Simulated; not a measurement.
# As2O3 (Arsenolite): lattice vibrations and screening

This session takes As2O3 (Arsenolite) and sets out to find the equilibrium cell, relax to small forces and stress and get the zone-centre modes.

Computed with an electronic-structure code (DFT PBEsol, scalar-relativistic, plane waves, PAW, unless a step's input says otherwise).

### Step 1. Starting point

The structure is cubic, space group Fd-3m (No. 227). The conventional cell has a = 11.073 Å, b = 11.073 Å, c = 11.073 Å, α = 90.00°, β = 90.00°, γ = 90.00°. As (site symmetry 3m) has 3 O at 1.79 Å in its first shell of neighbours. O (site symmetry 2mm) is surrounded by 2 As at 1.79 Å.

Structure file:

```xyz
20
Lattice="0.0000 5.5367 5.5367 5.5367 0.0000 5.5367 5.5367 5.5367 0.0000" Properties=species:S:1:pos:R:3 pbc="T T T"
As    4.3985    4.3985    4.3985
As    9.4433    7.1668    7.1668
As    6.6750    6.6750    4.3985
As    7.1668    9.4433    7.1668
As    4.3985    6.6750    6.6750
As    9.4433    9.4433    9.4433
As    6.6750    4.3985    6.6750
As    7.1668    7.1668    9.4433
O     6.3938    8.3051    8.3051
O     5.5367    3.6254    5.5367
O    10.2163    8.3051    8.3051
O     5.5367    7.4480    5.5367
O     8.3051    6.3938    8.3051
O     5.5367    5.5367    3.6254
O     8.3051   10.2163    8.3051
O     5.5367    5.5367    7.4480
O     7.4480    5.5367    5.5367
O     8.3051    8.3051    6.3938
O     3.6254    5.5367    5.5367
O     8.3051    8.3051   10.2163
```

Source of the structure: the Crystallography Open Database.

### Step 2. Probe: one point at the start

File input.yaml:

```yaml
crystal:
  lattice:
    - [0.0, 5.536715, 5.536715]
    - [5.536715, 0.0, 5.536715]
    - [5.536715, 5.536715, 0.0]
  atoms:
    - { symbol: As, position: [0.39721, 0.39721, 0.39721] }
    - { symbol: As, position: [0.44163, 0.85279, 0.85279] }
    - { symbol: As, position: [0.39721, 0.39721, 0.80837] }
    - { symbol: As, position: [0.85279, 0.44163, 0.85279] }
    - { symbol: As, position: [0.80837, 0.39721, 0.39721] }
    - { symbol: As, position: [0.85279, 0.85279, 0.85279] }
    - { symbol: As, position: [0.39721, 0.80837, 0.39721] }
    - { symbol: As, position: [0.85279, 0.85279, 0.44163] }
    - { symbol: O, position: [0.9226, 0.5774, 0.5774] }
    - { symbol: O, position: [0.3274, 0.6726, 0.3274] }
    - { symbol: O, position: [0.5774, 0.9226, 0.9226] }
    - { symbol: O, position: [0.6726, 0.3274, 0.6726] }
    - { symbol: O, position: [0.5774, 0.9226, 0.5774] }
    - { symbol: O, position: [0.3274, 0.3274, 0.6726] }
    - { symbol: O, position: [0.9226, 0.5774, 0.9226] }
    - { symbol: O, position: [0.6726, 0.6726, 0.3274] }
    - { symbol: O, position: [0.3274, 0.6726, 0.6726] }
    - { symbol: O, position: [0.5774, 0.5774, 0.9226] }
    - { symbol: O, position: [0.6726, 0.3274, 0.3274] }
    - { symbol: O, position: [0.9226, 0.9226, 0.5774] }
basis:
  ecutwfc: 420
kpoints:
  mp_grid: { grid: [4, 4, 4] }
hamiltonian:
  xc: pbesol
scf:
  occupations: { method: gaussian, width: 0.1 }
output:
  forces: true
  stress: true
  eigenvalues: true
```

On the command line:

```
> dft run input.yaml --threads 8 --pin off --max-ram 22528MiB --backend cpu --events-out ev --progress --plain --runs-dir out
```

Standard output, shortened:

```text
[...]
SCF converged after 8 iterations
Free energy (F): -45227.724743 eV
[...]
E sigma→0 (E₀):  -45227.724743 eV
Fermi energy:    6.006232 eV
[...]
--- Forces (eV/Å), atoms counted from 1 ---
  atom   1  As    -0.32097361    -0.32097361    -0.32097361
  atom   2  As     0.32097361    -0.32097361    -0.32097361
  atom   3  As     0.32097361     0.32097361    -0.32097361
  atom   4  As    -0.32097361     0.32097361    -0.32097361
  atom   5  As    -0.32097361     0.32097361     0.32097361
  atom   6  As     0.32097361     0.32097361     0.32097361
  atom   7  As     0.32097361    -0.32097361     0.32097361
  atom   8  As    -0.32097361    -0.32097361     0.32097361
[...]
--- Stress (GPa, compression-positive) ---
        3.904502      -0.000000      -0.000000
       -0.000000       3.904502       0.000000
        0.000000       0.000000       3.904502
  P = ⅓ Tr σ = 3.9045 GPa (39.045 kbar)
--- Band table (eV; the first three rows and the last of 8) ---
[...]
```

Run time: 6.7 s. Hardware: 8 threads of Intel Xeon at 2.50GHz (Skylake/Cascade Lake), shared host; peak memory 1.7 GiB.

Read-out: pressure 3.9 GPa, largest force 0.71 eV/Å, gap on this mesh 4.12 eV. 

### Step 3. A loose first relaxation

Edit input.yaml of step 2 so:

```diff
@@ -38 +38,6 @@
   eigenvalues: true
+relax:
+  adjacent_minimum: "off"
+  f_tol: 0.05
+  max_steps: 80
+  cell: { stress_tol: 0.5 }
```

On the command line:

```
> dft run input.yaml --threads 8 --pin off --max-ram 22528MiB --backend cpu --events-out ev --progress --plain --runs-dir out
```

Standard output:

```text
Warning: RAYON_NUM_THREADS=8 ignored (pool sized by the plan → 8); use --threads N
Engine: dft, x86_64-unknown-linux-gnu
Pseudopotentials: kind: paw
Pseudopotential: As, paw, valence charge 15, recommended cutoff 420 eV (normal), As.paw
Pseudopotential: O, paw, valence charge 6, recommended cutoff 420 eV (normal), O.paw
Functional definition: PBEsol
  exchange = pbesol_x
  correlation = pbesol_c
Crystal: 20 atoms, lattice volume = 339.458 Å³
Basis set: ecut = 420 eV, 6615 PW (Γ), exchange–correlation on 108×108×108 points (8 copies of the dense FFT grid, shifted against one another)
Bands: 116, of which v1, the nominal top of the filled ones, is band 96 counted from 1 (95 counted from 0)
Symmetry: 48 space group operations
Space group: Fd-3m (ITA 227), of the structure as read, at distance tolerance 7.0e-5 Å
k-points: 8 of 64
Non-local potential: As, projectors of the file, l = 0: 2, l = 1: 2, l = 2: 3, l = 3: 1
Non-local potential: O, projectors of the file, l = 0: 2, l = 1: 2, l = 2: 1
PAW form: soft (Blöchl's): semilocal exchange-correlation on the pseudo side does not see the compensation charge
PAW frozen core: As, regenerated for the run's functional, and the local potential with it (the file was generated under x = pbe(κ = 0.804, μ = 0.2195149727645171), c = pbe(β = 0.06672455060314922))
PAW frozen core: O, regenerated for the run's functional, and the local potential with it (the file was generated under x = pbe(κ = 0.804, μ = 0.2195149727645171), c = pbe(β = 0.06672455060314922))
PAW one-centre angular grid: As, 590 points (default); XC on 64 Gauss nodes
PAW one-centre angular grid: O, 110 points (default); XC on 64 Gauss nodes
Initial density: superposition of atomic densities (neutral atoms: chi_scale 0, normalization atom), corrected by the library's trained network
Initial wavefunctions: pseudopotential atomic-orbital guess
Functional: x = pbesol(κ = 0.804, μ = 0.12345679012345678), c = pbesol(β = 0.046)
SCF iter   1: F=—  HF=-45227.786004 eV  |F-HF|=—  |Δ(HF+E_count)|=         —  Δρ=1.04e-2  dr2=2.65e-1  ethr=1.77e-3  ⟨swp⟩=5.1  Hψ=3394  notcnv=0  defer=1
preconditioner: auto → Resta (q_TF=auto, 2.481 Å⁻¹)  ε∞=3.6  [insulator: Δε(μ)=4.056 eV  Ē_g=13.154 eV  σ=0.100 eV  W_gap=1.00  n_scr=88 (ndim 8)  ℏωp=21.3 eV  f_vac=0.231  D(μ)=0.00/eV (n_scr^D=0)  ε∞_Penn≈3.6]
SCF iter   2: F=—  HF=-45227.718780 eV  |F-HF|=—  |Δ(HF+E_count)|=   6.72e-2  Δρ=2.08e-3  dr2=9.41e-3  ethr=1.38e-4  ⟨swp⟩=2.0  Hψ=1500  notcnv=0  defer=114
SCF iter   3: F=—  HF=-45227.720712 eV  |F-HF|=—  |Δ(HF+E_count)|=   1.93e-3  Δρ=1.02e-3  dr2=3.38e-3  ethr=4.90e-6  ⟨swp⟩=2.0  Hψ=1166  notcnv=0  defer=114
SCF iter   4: F=—  HF=-45227.723863 eV  |F-HF|=—  |Δ(HF+E_count)|=   3.15e-3  Δρ=2.65e-4  dr2=5.72e-4  ethr=1.76e-6  ⟨swp⟩=2.0  Hψ=1118  notcnv=0  defer=114
SCF iter   5: F=—  HF=-45227.724584 eV  |F-HF|=—  |Δ(HF+E_count)|=   7.21e-4  Δρ=1.10e-4  dr2=7.64e-5  ethr=2.98e-7  ⟨swp⟩=2.0  Hψ=1582  notcnv=0  defer=114
SCF iter   6: F=—  HF=-45227.724717 eV  |F-HF|=—  |Δ(HF+E_count)|=   1.33e-4  Δρ=2.83e-5  dr2=3.90e-6  ethr=3.98e-8  ⟨swp⟩=2.0  Hψ=1166  notcnv=0  defer=114
SCF iter   7: F=—  HF=-45227.724741 eV  |F-HF|=—  |Δ(HF+E_count)|=   2.41e-5  Δρ=6.75e-6  dr2=2.41e-7  ethr=2.03e-9  ⟨swp⟩=2.8  Hψ=1172  notcnv=0  defer=114
SCF iter   8: F=-45227.724743 eV  HF=-45227.724743 eV  |F-HF|=1.69e-8  |Δ(HF+E_count)|=   1.38e-6  Δρ=1.30e-6  dr2=7.19e-9  ethr=5.21e-11  ⟨swp⟩=10.4  Hψ=4120  notcnv=0
SCF 1 converged in 8 iterations: F = -45227.724743 eV  dr2 = 7.19e-9
relax step   1: F+E_penalty+E_count = -45227.72474258 eV  Δ(F+E_penalty+E_count) = +0.000e0 eV  max|allowed force component| = 7.088e-1 eV/Å  Δτ_max = 0.0000 Å  P = +3.905 GPa  Ω = 339.458 Å³  (8 SCF iters, dr2 threshold 1.00e-7 eV, accepted)
[... 12 lines left out ...]
relax step   2: F+E_penalty+E_count = -45227.88394574 eV  Δ(F+E_penalty+E_count) = -1.592e-1 eV  max|allowed force component| = 2.830e-1 eV/Å  Δτ_max = 0.0240 Å  P = +2.229 GPa  Ω = 339.911 Å³  energy of the carried Pulay correction = -1.310e-3 eV  (6 SCF iters, dr2 threshold 2.00e-6 eV, accepted)
[... 11 lines left out ...]
relax step   3: F+E_penalty+E_count = -45227.92370005 eV  Δ(F+E_penalty+E_count) = -3.975e-2 eV  max|allowed force component| = 1.091e-1 eV/Å  Δτ_max = 0.0115 Å  P = -0.552 GPa  Ω = 343.647 Å³  energy of the carried Pulay correction = -1.206e-2 eV  (6 SCF iters, dr2 threshold 2.00e-6 eV, accepted)
[... 10 lines left out ...]
relax step   4: F+E_penalty+E_count = -45227.94699336 eV  Δ(F+E_penalty+E_count) = -2.329e-2 eV  max|allowed force component| = 2.483e-2 eV/Å  Δτ_max = 0.0137 Å  P = +0.030 GPa  Ω = 337.927 Å³  energy of the carried Pulay correction = +4.443e-3 eV  (6 SCF iters, dr2 threshold 7.63e-7 eV, accepted)
[... 8 lines left out ...]
relax step   5: F+E_penalty+E_count = -45227.94403267 eV  Δ(F+E_penalty+E_count) = +2.961e-3 eV  max|allowed force component| = 2.480e-2 eV/Å  Δτ_max = 0.0000 Å  P = +0.005 GPa  Ω = 337.927 Å³  stress off target by 5.24e-3 GPa  SCF on the basis re-selected at this cell (its energy is not comparable with the rows above)  (4 SCF iters)
basis re-selected at this cell: Δ(F+E_penalty+E_count) = +2.961e-3 eV, ΔP = -0.025 GPa vs the last step (what re-selecting the basis moved, of the pressure what is left beyond the Pulay correction that the steps carried, after the strain that the cell walked since its last selection, with what the two solves' SCF thresholds leave and, on support functions, any second-order correction that the steps lacked; it is no measure of the basis error at this ecutwfc). This SCF's stress stands 5.24e-3 GPa from its target on what of the cell is left free (relax.cell.stress_tol is 5.00e-1 GPa) and its largest allowed force component is 2.48e-2 eV/Å (relax.f_tol is 5.00e-2 eV/Å): within both
SCF converged after 4 iterations
Free energy (F): -45227.944033 eV
Harris-Foulkes:  -45227.944033 eV  (|F-HF|=4.92e-8)
Internal energy: -45227.944033 eV  (E = F + TS)
E sigma→0 (E₀):  -45227.944033 eV
Fermi energy:    6.015245 eV
--- Per-component energies (eV) ---
  E_band       = -2754.029788
  E_kinetic    = 2909.793325
  E_local      = -26262.028226  (includes V_loc(G=0)·N_el)
  E_nonlocal   = -4747.557298
  E_hartree    = 12841.562109
  E_xc         = -1493.183825
  E_vxc        = -1741.493703  (∫ρ·V_xc dr)
  E_paw        = -16182.004435  (= ΣΔE_a)
  E_vpaw       = 1404.105055  (= ΣTr[D̂ρ^β])
  E_aug_tail   = 0.029335  (compensation charges beyond the density's cutoff)
  E_ewald      = -12302.709902
  E_core_change = 8.154884  (= ΣΔE_core)
  E_smearing   = -0.000000  (= −TS)
  E_closure    = -0.000000  (closes the sum)
  Σ components = -45227.944033   (vs F -45227.944033, Δ=0.00e0)
--- Forces (eV/Å), atoms counted from 1 ---
  atom   1  As    -0.01647811    -0.01647811    -0.01647811
  atom   2  As     0.01647811    -0.01647811    -0.01647811
  atom   3  As     0.01647811     0.01647811    -0.01647811
  atom   4  As    -0.01647811     0.01647811    -0.01647811
  atom   5  As    -0.01647811     0.01647811     0.01647811
  atom   6  As     0.01647811     0.01647811     0.01647811
  atom   7  As     0.01647811    -0.01647811     0.01647811
  atom   8  As    -0.01647811    -0.01647811     0.01647811
  atom   9  O      0.02480404     0.00000000     0.00000000
  atom  10  O      0.00000000     0.02480404    -0.00000000
  atom  11  O     -0.02480404     0.00000000     0.00000000
  atom  12  O     -0.00000000    -0.02480404    -0.00000000
  atom  13  O      0.00000000     0.02480404     0.00000000
  atom  14  O     -0.00000000    -0.00000000     0.02480404
  atom  15  O     -0.00000000    -0.02480404     0.00000000
  atom  16  O      0.00000000    -0.00000000    -0.02480404
  atom  17  O     -0.02480404    -0.00000000    -0.00000000
  atom  18  O     -0.00000000     0.00000000     0.02480404
  atom  19  O      0.02480404    -0.00000000    -0.00000000
  atom  20  O      0.00000000     0.00000000    -0.02480404
  max |Σ_I F_I| component: 2.33e-17 eV/Å
--- Stress (GPa, compression-positive) ---
        0.005243       0.000000      -0.000000
       -0.000000       0.005243       0.000000
       -0.000000       0.000000       0.005243
  P = ⅓ Tr σ = 0.0052 GPa (0.052 kbar)
--- Band table (eV; the first three rows and the last of 8) ---
  k-point 0: bands = ["-30.8916", "-30.8916", "-30.8887", "-30.8887", "-30.8859", "-30.8859", "-30.8859", "-30.8854", "-30.8854", "-30.8854", "-30.8749", "-30.8749", "-30.8749", "-30.8734", "-30.8734", "-30.8734", "-30.7707", "-30.7707", "-30.7705", "-30.7705", "-30.7696", "-30.7696", "-30.7696", "-30.7693", "-30.7693", "-30.7693", "-30.7541", "-30.7541", "-30.7541", "-30.7540", "-30.7540", "-30.7540", "-30.7153", "-30.7139", "-30.7078", "-30.7078", "-30.7078", "-30.7074", "-30.7074", "-30.7074", "-15.6780", "-15.1797", "-13.9991", "-13.9991", "-13.9991", "-13.9701", "-13.9701", "-13.9701", "-13.2291", "-13.2291", "-12.8912", "-12.8912", "-5.9500", "-5.9500", "-5.9500", "-5.4989", "-5.4989", "-5.4989", "-2.1274", "-1.5904", "-1.5904", "-1.5904", "-1.5704", "-1.0986", "-1.0986", "-1.0986", "-0.4816", "0.4343", "0.4343", "0.4343", "0.4771", "0.4771", "0.4771", "0.9127", "1.9076", "1.9076", "1.9076", "2.4093", "2.4093", "2.4283", "2.4283", "2.5385", "2.5385", "2.5385", "2.8416", "2.8416", "2.8416", "3.6605", "3.6605", "3.6605", "3.7606", "3.7606", "3.7606", "3.8468", "3.8468", "3.8468", "8.0562", "8.0562", "8.3227", "8.3227", "8.3227", "9.3924", "9.3924", "10.0138", "10.1603", "10.4589", "10.4589", "10.4589", "11.7309", "11.8159", "11.8159", "11.8159", "12.1948", "12.1948", "12.1948", "12.2515"]
[... 3 lines left out ...]
--- Relaxed structure (4 steps of the walk, 4 accepted, 1 SCFs on fresh bases) ---
  F+E_penalty+E_count = -45227.94403267 eV   max|allowed force component| = 2.480e-2 eV/Å   (the final SCF, on the basis selected at the relaxed cell)
  cell:  # Å, volume = 337.9273 Å³
    - [2.9807926392439197e-33, 5.52837863426696, 5.52837863426696]
    - [5.52837863426696, 2.5476860164477963e-34, 5.52837863426696]
    - [5.52837863426696, 5.52837863426696, -1.6559959106910666e-33]
  atoms:
    - { symbol: As, position: [0.3961488797026498, 0.3961488797026498, 0.3961488797026498] }
    - { symbol: As, position: [0.43844663910794934, 0.8538511202973504, 0.8538511202973506] }
    - { symbol: As, position: [0.3961488797026498, 0.3961488797026498, 0.8115533608920509] }
    - { symbol: As, position: [0.8538511202973504, 0.43844663910794934, 0.8538511202973506] }
    - { symbol: As, position: [0.8115533608920509, 0.3961488797026498, 0.39614887970264967] }
    - { symbol: As, position: [0.8538511202973504, 0.8538511202973504, 0.8538511202973504] }
    - { symbol: As, position: [0.3961488797026498, 0.8115533608920509, 0.39614887970264967] }
    - { symbol: As, position: [0.8538511202973504, 0.8538511202973504, 0.43844663910794934] }
    - { symbol: O, position: [0.9268893974750336, 0.5731106025249664, 0.5731106025249664] }
    - { symbol: O, position: [0.3231106025249663, 0.6768893974750338, 0.32311060252496626] }
    - { symbol: O, position: [0.5731106025249662, 0.9268893974750338, 0.9268893974750338] }
    - { symbol: O, position: [0.6768893974750337, 0.3231106025249665, 0.6768893974750337] }
    - { symbol: O, position: [0.5731106025249664, 0.9268893974750336, 0.5731106025249664] }
    - { symbol: O, position: [0.3231106025249663, 0.3231106025249663, 0.6768893974750338] }
    - { symbol: O, position: [0.9268893974750338, 0.5731106025249662, 0.9268893974750338] }
    - { symbol: O, position: [0.6768893974750337, 0.6768893974750337, 0.3231106025249665] }
    - { symbol: O, position: [0.3231106025249665, 0.6768893974750337, 0.6768893974750337] }
    - { symbol: O, position: [0.5731106025249664, 0.5731106025249664, 0.9268893974750336] }
    - { symbol: O, position: [0.6768893974750338, 0.3231106025249663, 0.32311060252496626] }
    - { symbol: O, position: [0.9268893974750338, 0.9268893974750338, 0.5731106025249662] }
```

Run time: 33 s. Hardware: 8 threads of Intel Xeon at 2.50GHz (Skylake/Cascade Lake), shared host; peak memory 1.7 GiB.

Step by step:

| step | energy from step 1 (eV/cell) | largest force component (eV/Å) | pressure (GPa) | volume (Å³) |
| --- | --- | --- | --- | --- |
| 1 | 0.0000 | 0.7088 | 3.90 | 339.46 |
| 2 | -0.1592 | 0.2830 | 2.23 | 339.91 |
| 3 | -0.1990 | 0.1091 | -0.55 | 343.65 |
| 4 | -0.2222 | 0.0248 | 0.03 | 337.93 |
| 5 | -0.2193 | 0.0248 | 0.01 | 337.93 |

Step 1 is the start. Step 5 repeats the geometry before it on a plane-wave basis chosen anew for that cell, so its energy need not be comparable with the rows above.

|  | before | after | change |
| --- | --- | --- | --- |
| a (Å) | 7.830 | 7.818 | -0.2 % |
| b (Å) | 7.830 | 7.818 | -0.2 % |
| c (Å) | 7.830 | 7.818 | -0.2 % |
| volume (Å³/atom) | 16.97 | 16.90 | -0.5 % |
| shortest distance (Å) | 1.786 | 1.814 | +1.6 % |
| space group (0.01 Å) | Fd-3m | Fd-3m | same |

The run keeps the 48 symmetry operations of the start, so it could not have lowered the symmetry.

(Part 1 of 4 ends here.)
